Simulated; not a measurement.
# C2H7OSb: a spread of methods and bases

How do the results and run time of C2H7OSb respond when the settings are drawn wide?

Computed with an electronic-structure code, Gaussian basis. Level: the settings change from run to run.

**1. The relaxed structure**

The structure was relaxed beforehand with PBE0-D4 in a triple-zeta def2 set. Sb takes a core potential in def2 sets; no spin-orbit term is included.

11 atoms, charge 0, spin multiplicity 1.

Atoms are counted from 1 here; the program's logs count them from 0.

Bond lengths: C1–O2 1.404 Å, C1–H5 1.099 Å, C1–H6 1.094 Å, C1–H7 1.099 Å, O2–Sb3 1.976 Å, Sb3–C4 2.151 Å, Sb3–H8 1.713 Å, C4–H9 1.090 Å, C4–H10 1.092 Å, C4–H11 1.090 Å. Angles: O2–C1–H5 112.4°, O2–C1–H6 108.0°, O2–C1–H7 112.8°, H5–C1–H6 107.7°, H5–C1–H7 107.9°, H6–C1–H7 107.8°, C1–O2–Sb3 117.7°, O2–Sb3–C4 95.7°, O2–Sb3–H8 91.6°, C4–Sb3–H8 92.9°, Sb3–C4–H9 109.8°, Sb3–C4–H10 109.8°, Sb3–C4–H11 108.6°, H9–C4–H10 109.0°, H9–C4–H11 109.9°, H10–C4–H11 109.7°.

**2. wPBEh/ANO-RCC-VTZP**

The input, in.yaml:

```yaml
crystal:
  periodic: [false, false, false]
  atoms:
    - {symbol: C, position_ang: [-1.502467, 1.329148, 0.112106]}
    - {symbol: O, position_ang: [-0.632745, 0.540673, 0.882892]}
    - {symbol: Sb, position_ang: [-0.317717, -1.320736, 0.298050]}
    - {symbol: C, position_ang: [1.603075, -0.940725, -0.592463]}
    - {symbol: H, position_ang: [-1.071233, 1.598903, -0.862225]}
    - {symbol: H, position_ang: [-1.692113, 2.256270, 0.660380]}
    - {symbol: H, position_ang: [-2.470852, 0.842506, -0.069873]}
    - {symbol: H, position_ang: [0.368560, -1.732112, 1.812708]}
    - {symbol: H, position_ang: [1.471951, -0.562466, -1.606172]}
    - {symbol: H, position_ang: [2.182116, -1.865425, -0.629658]}
    - {symbol: H, position_ang: [2.126827, -0.203036, 0.014654]}
basis:
  gaussian: {orbitals: ANO-RCC-VTZP}
hamiltonian: {xc: {name: wPBEh}}
```

Started as:

```bash
$ dft run in.yaml --threads 4 --pin off --events-out ev --progress --plain --max-ram 10444MiB
```

The log of the run:

```text
Functional definition: wPBEh
  name "wPBEh"
  cite "Heyd, Scuseria & Ernzerhof, J. Chem. Phys. 118, 8207 (2003) doi:10.1063/1.1564060"
  cite "Krukau, Vydrov, Izmaylov & Scuseria, J. Chem. Phys. 125, 224106 (2006) doi:10.1063/1.2404663"
  cite "Heyd & Scuseria, J. Chem. Phys. 120, 7274 (2004) doi:10.1063/1.1668634"
  cite "Ernzerhof & Perdew, J. Chem. Phys. 109, 3313 (1998) doi:10.1063/1.476928"
  cite "Perdew, Burke & Ernzerhof, Phys. Rev. Lett. 77, 3865 (1996) doi:10.1103/PhysRevLett.77.3865"
  parent pbe
  parameter a = 0.25
  parameter omega = 0.11/bohr
  exchange = wpbe_x - a*pbe_x_sr(omega) + a*exact_x_sr(omega)
  correlation = pbe_c
1889 factors; their error is unknown
134 factors; integrals over basis functions are off by at most 9.7e-7 eV
mean field evaluation 1: about -180561.1152 eV, gradient 7.5e1 eV
mean field evaluation 2: about -180522.8583 eV, gradient 1.5e2 eV
mean field evaluation 4: about -180573.1795 eV, gradient 1.3e1 eV
mean field evaluation 8: about -180573.4889 eV, gradient 2.6e-1 eV
mean field evaluation 16: about -180573.8416 eV, gradient 6.7e-5 eV
mean field -180573.84162907 eV, -6635.9662825224 hartree, gradient 2.9e-5 eV, S^2 0.000000; 0 other end points of the search recorded, 0 dependent functions left out
reference -180573.84171381 eV, -6635.9662856364 hartree; 39, 39 occupied and 217, 217 virtual orbitals, 1889 factors
Total energy: -180573.84171381 eV, -6635.9662856364 hartree
Relativity: scalar
```

Run time: 9 s. Hardware: 4 threads of Arm Neoverse V2, shared host; peak memory 0.85 GiB.

**3. RPBE/ANO-RCC-VTZP**

Set apart from the defaults: charge +1, multiplicity 2, atoms shaken by 0.15 Å.

The input, in.yaml:

```yaml
crystal:
  periodic: [false, false, false]
  atoms:
    - {symbol: C, position_ang: [-1.539528, 1.440053, 0.057314]}
    - {symbol: O, position_ang: [-0.413185, 0.713065, 0.806307]}
    - {symbol: Sb, position_ang: [-0.221617, -1.231444, 0.190022]}
    - {symbol: C, position_ang: [1.699278, -0.871047, -0.461766]}
    - {symbol: H, position_ang: [-1.356044, 1.710574, -0.791431]}
    - {symbol: H, position_ang: [-1.713584, 2.541912, 0.840687]}
    - {symbol: H, position_ang: [-2.464434, 0.790650, -0.289033]}
    - {symbol: H, position_ang: [0.258244, -1.793523, 1.907088]}
    - {symbol: H, position_ang: [1.716806, -0.795922, -1.484279]}
    - {symbol: H, position_ang: [2.227497, -2.013747, -0.567516]}
    - {symbol: H, position_ang: [2.258498, -0.229062, 0.253380]}
basis:
  gaussian: {orbitals: ANO-RCC-VTZP}
total_charge: 1
magnetization: {spin_polarized: true, initial_magnetization: 1}
hamiltonian: {xc: {name: RPBE}}
```

The command is unchanged.

The log of the run:

```text
Functional definition: RPBE
  name "RPBE"
  cite "Hammer, Hansen & Nørskov, Phys. Rev. B 59, 7413 (1999) doi:10.1103/PhysRevB.59.7413"
  cite "Perdew, Burke & Ernzerhof, Phys. Rev. Lett. 77, 3865 (1996) doi:10.1103/PhysRevLett.77.3865"
  parameter kappa = 0.804
  parameter beta = 0.06672455060314922
  exchange = rpbe_x(kappa = kappa, mu = beta*pi^2/3)
  correlation = pbe_c(beta = beta)
1701 factors; their error is unknown
mean field evaluation 1: about -180543.6768 eV, gradient 8.6e1 eV
mean field evaluation 2: about -180253.5393 eV, gradient 2.0e2 eV
mean field evaluation 4: about -180573.5880 eV, gradient 2.4e1 eV
mean field evaluation 8: about -180575.5437 eV, gradient 1.3e1 eV
mean field evaluation 16: about -180576.5207 eV, gradient 1.3e-1 eV
mean field evaluation 32: about -180576.4847 eV, gradient 1.7e-5 eV
mean field -180576.48472076 eV, -6636.0634143504 hartree, gradient 1.7e-5 eV, S^2 0.753183; 5 other end points of the search recorded, 0 dependent functions left out
reference -180576.48480274 eV, -6636.0634173631 hartree; 39, 38 occupied and 217, 218 virtual orbitals, 1701 factors
Total energy: -180576.48480274 eV, -6636.0634173631 hartree
Relativity: scalar
```

It took 26 s on 4 threads of Arm Neoverse V2, shared host; peak memory 1.3 GiB.

⟨S²⟩ 0.753.

**4. PBE/x2c-TZVPPall**

Set apart from the defaults: multiplicity 3, restricted open-shell orbitals, atoms shaken by 0.03 Å, D4 dispersion.

The input, in.yaml:

```yaml
crystal:
  periodic: [false, false, false]
  atoms:
    - {symbol: C, position_ang: [-1.543274, 1.346825, 0.068323]}
    - {symbol: O, position_ang: [-0.603195, 0.528053, 0.900562]}
    - {symbol: Sb, position_ang: [-0.289854, -1.284258, 0.278554]}
    - {symbol: C, position_ang: [1.623694, -0.957611, -0.600733]}
    - {symbol: H, position_ang: [-1.071005, 1.578443, -0.846416]}
    - {symbol: H, position_ang: [-1.700660, 2.278462, 0.631923]}
    - {symbol: H, position_ang: [-2.446128, 0.849113, -0.066529]}
    - {symbol: H, position_ang: [0.363708, -1.744452, 1.795263]}
    - {symbol: H, position_ang: [1.411616, -0.575513, -1.626204]}
    - {symbol: H, position_ang: [2.161029, -1.848515, -0.606719]}
    - {symbol: H, position_ang: [2.098549, -0.211365, 0.014263]}
basis:
  gaussian: {orbitals: x2c-TZVPPall}
magnetization: {spin_polarized: false, initial_magnetization: 2}
hamiltonian: {xc: {name: PBE}, dispersion: d4}
```

Launched as before.

The log of the run:

```text
Functional definition: PBE
  name "PBE"
  cite "Perdew, Burke & Ernzerhof, Phys. Rev. Lett. 77, 3865 (1996) doi:10.1103/PhysRevLett.77.3865"
  parent pbe
  parameter kappa = 0.804
  parameter beta = 0.06672455060314922
  exchange = pbe_x(kappa = kappa, mu = beta*pi^2/3)
  correlation = pbe_c(beta = beta)
1407 factors; their error is unknown
mean field evaluation 1: about -180545.3930 eV, gradient 1.0e2 eV
mean field evaluation 2: about -180315.8631 eV, gradient 2.6e2 eV
mean field evaluation 4: about -180571.0468 eV, gradient 2.5e1 eV
mean field evaluation 8: about -180572.3448 eV, gradient 1.3e0 eV
mean field evaluation 16: about -180572.3280 eV, gradient 2.2e-2 eV
mean field evaluation 32: about -180572.1816 eV, gradient 1.1e0 eV
mean field evaluation 64: about -180522.9554 eV, gradient 1.0e2 eV
mean field -180572.32798523 eV, -6635.9106571372 hartree, gradient 1.9e-5 eV, S^2 2.000000; 8 other end points of the search recorded, 0 dependent functions left out
reference -180572.32802895 eV, -6635.9106587440 hartree; 40, 38 occupied and 211, 213 virtual orbitals, 1407 factors
Total energy: -180572.54391862 eV, -6635.9185925429 hartree
Relativity: scalar
```

It took 11 s on 4 threads of Arm Neoverse V2, shared host.

**5. CCSD/def2-SVPD**

This run has correlated electrons set to all.

The input, in.yaml:

```yaml
crystal:
  periodic: [false, false, false]
  atoms:
    - {symbol: C, position_ang: [-1.502467, 1.329148, 0.112106]}
    - {symbol: O, position_ang: [-0.632745, 0.540673, 0.882892]}
    - {symbol: Sb, position_ang: [-0.317717, -1.320736, 0.298050]}
    - {symbol: C, position_ang: [1.603075, -0.940725, -0.592463]}
    - {symbol: H, position_ang: [-1.071233, 1.598903, -0.862225]}
    - {symbol: H, position_ang: [-1.692113, 2.256270, 0.660380]}
    - {symbol: H, position_ang: [-2.470852, 0.842506, -0.069873]}
    - {symbol: H, position_ang: [0.368560, -1.732112, 1.812708]}
    - {symbol: H, position_ang: [1.471951, -0.562466, -1.606172]}
    - {symbol: H, position_ang: [2.182116, -1.865425, -0.629658]}
    - {symbol: H, position_ang: [2.126827, -0.203036, 0.014654]}
basis:
  gaussian: {orbitals: def2-SVPD}
hamiltonian: {xc: {name: HF}}
correlation: {method: ccsd, electrons: all}
```

The command is unchanged.

The log of the run:

```text
Functional definition: HF
  name "HF"
  cite "Fock, Z. Phys. 61, 126 (1930) doi:10.1007/BF01340294"
  parent pbe
  exchange = exact_x
  correlation = 0
1595 factors; integrals over basis functions are off by at most 1.2e-3 eV
mean field evaluation 1: about -10712.0583 eV, gradient 3.7e1 eV
mean field evaluation 2: about -10712.3227 eV, gradient 3.7e1 eV
mean field evaluation 4: about -10715.5943 eV, gradient 4.5e0 eV
mean field evaluation 8: about -10715.6631 eV, gradient 2.8e-1 eV
mean field evaluation 16: about -10712.0583 eV, gradient 3.7e1 eV
mean field -10715.66355565 eV, -393.7933723326 hartree, gradient 1.7e-6 eV, S^2 0.000000; 0 other end points of the search recorded, 0 dependent functions left out
reference -10715.66355565 eV, -393.7933723326 hartree; 25, 25 occupied and 126, 126 virtual orbitals, 1595 factors
second order -18.11595413 eV of doubles, -0.00000000 eV of singles
cycle   1  -18.72493324 eV  change   -6.1e-1 eV  update   1.1e-1
cycle   2  -19.24172460 eV  change   -5.2e-1 eV  update   3.6e-2
cycle   3  -19.38957605 eV  change   -1.5e-1 eV  update   2.0e-2
cycle   4  -19.38868293 eV  change    8.9e-4 eV  update   5.2e-3
cycle   5  -19.38686259 eV  change    1.8e-3 eV  update   2.5e-3
cycle   6  -19.38739352 eV  change   -5.3e-4 eV  update   8.6e-4
cycle   7  -19.38717847 eV  change    2.2e-4 eV  update   3.8e-4
cycle   8  -19.38706633 eV  change    1.1e-4 eV  update   1.3e-4
cycle   9  -19.38708279 eV  change   -1.6e-5 eV  update   5.2e-5
Total energy: -10735.05063845 eV, -394.5058344842 hartree
```

It took 23 s on 4 threads of Arm Neoverse V2, shared host; peak memory 1.9 GiB.

T1 0.010.

**6. r2SCANh/def2-TZVPP**

Set apart from the defaults: atoms shaken by 0.08 Å, a grid of angular degree 23, high accuracy.

The input, in.yaml:

```yaml
crystal:
  periodic: [false, false, false]
  atoms:
    - {symbol: C, position_ang: [-1.592291, 1.388032, 0.157777]}
    - {symbol: O, position_ang: [-0.569690, 0.571508, 0.893520]}
    - {symbol: Sb, position_ang: [-0.215888, -1.236180, 0.368094]}
    - {symbol: C, position_ang: [1.665866, -0.939404, -0.672570]}
    - {symbol: H, position_ang: [-1.117174, 1.630727, -0.878949]}
    - {symbol: H, position_ang: [-1.563486, 2.241560, 0.631496]}
    - {symbol: H, position_ang: [-2.544069, 0.854263, -0.183404]}
    - {symbol: H, position_ang: [0.442608, -1.879363, 1.812517]}
    - {symbol: H, position_ang: [1.369858, -0.593903, -1.599608]}
    - {symbol: H, position_ang: [2.194949, -1.924650, -0.567890]}
    - {symbol: H, position_ang: [2.282356, -0.169067, 0.046285]}
basis:
  gaussian: {orbitals: def2-TZVPP, final_grid: {core_spheres: 8, valence_spheres: 7, degree: 23}}
hamiltonian: {xc: {name: r2SCANh}}
accuracy: high
output: {forces: true}
```

The command is unchanged.

The log of the run:

```text
Functional definition: r2SCANh
  name "r2SCANh"
  cite "Bursch, Neugebauer, Ehlert & Grimme, J. Chem. Phys. 156, 134105 (2022) doi:10.1063/5.0086040"
  cite "Furness, Kaplan, Ning, Perdew & Sun, J. Phys. Chem. Lett. 11, 8208 (2020) doi:10.1021/acs.jpclett.0c02405"
  cite "Furness, Kaplan, Ning, Perdew & Sun, J. Phys. Chem. Lett. 11, 9248 (2020) doi:10.1021/acs.jpclett.0c03077"
  parent r2scan
  parameter a = 0.1
  parameter k0 = 0.174
  parameter k1 = 0.065
  parameter a1 = 4.9479
  exchange = (1 - a)*r2scan_x(k0 = k0, k1 = k1, a1 = a1) + a*exact_x
  correlation = r2scan_c
4489 factors; integrals over basis functions are off by at most 3.0e-8 eV
mean field evaluation 1: about -10761.1226 eV, gradient 7.3e1 eV
mean field evaluation 2: about -10734.6886 eV, gradient 1.3e2 eV
mean field evaluation 4: about -10772.4100 eV, gradient 1.1e1 eV
mean field evaluation 8: about -10772.6982 eV, gradient 8.6e-1 eV
mean field evaluation 16: about -10772.6998 eV, gradient 1.7e-4 eV
mean field -10772.69984718 eV, -395.8894173855 hartree, gradient 9.1e-8 eV, S^2 0.000000; 0 other end points of the search recorded, 0 dependent functions left out
the calculation of the forces begins
reference -10772.69984827 eV, -395.8894174258 hartree; 25, 25 occupied and 216, 216 virtual orbitals, 4489 factors
Total energy: -10772.69984827 eV, -395.8894174258 hartree
Atom 0 at    -1.592291     1.388032     0.157777 Å, force     2.439835    -5.663915    -4.851958 eV/Å
Atom 1 at    -0.569690     0.571508     0.893520 Å, force    -1.587252     1.935399    -0.120620 eV/Å
Atom 2 at    -0.215888    -1.236180     0.368094 Å, force    -0.551826    -1.592493    -0.991911 eV/Å
Atom 3 at     1.665866    -0.939404    -0.672570 Å, force     1.917644     0.172177     5.148983 eV/Å
Atom 4 at    -1.117174     1.630727    -0.878949 Å, force    -0.632836    -0.296457     1.460364 eV/Å
Atom 5 at    -1.563486     2.241560     0.631496 Å, force    -0.984138     4.290842     2.735386 eV/Å
Atom 6 at    -2.544069     0.854263    -0.183404 Å, force     1.002885     0.766907     1.463312 eV/Å
Atom 7 at     0.442608    -1.879363     1.812517 Å, force     0.184969     0.416583     0.150627 eV/Å
Atom 8 at     1.369858    -0.593903    -1.599608 Å, force     0.172857     0.620710    -1.961977 eV/Å
Atom 9 at     2.194949    -1.924650    -0.567890 Å, force    -0.468326     0.998541    -0.762512 eV/Å
Atom 10 at     2.282356    -0.169067     0.046285 Å, force    -1.493813    -1.648292    -2.269696 eV/Å
Dipole moment:    -0.032868     0.002871    -0.243113 e Å
```

Wall time 16 s (4 threads of Arm Neoverse V2, shared host); peak memory 1.7 GiB.

Largest force 7.847 eV/Å, dipole 1.18 D.

(Continued in part 2 of 2.)
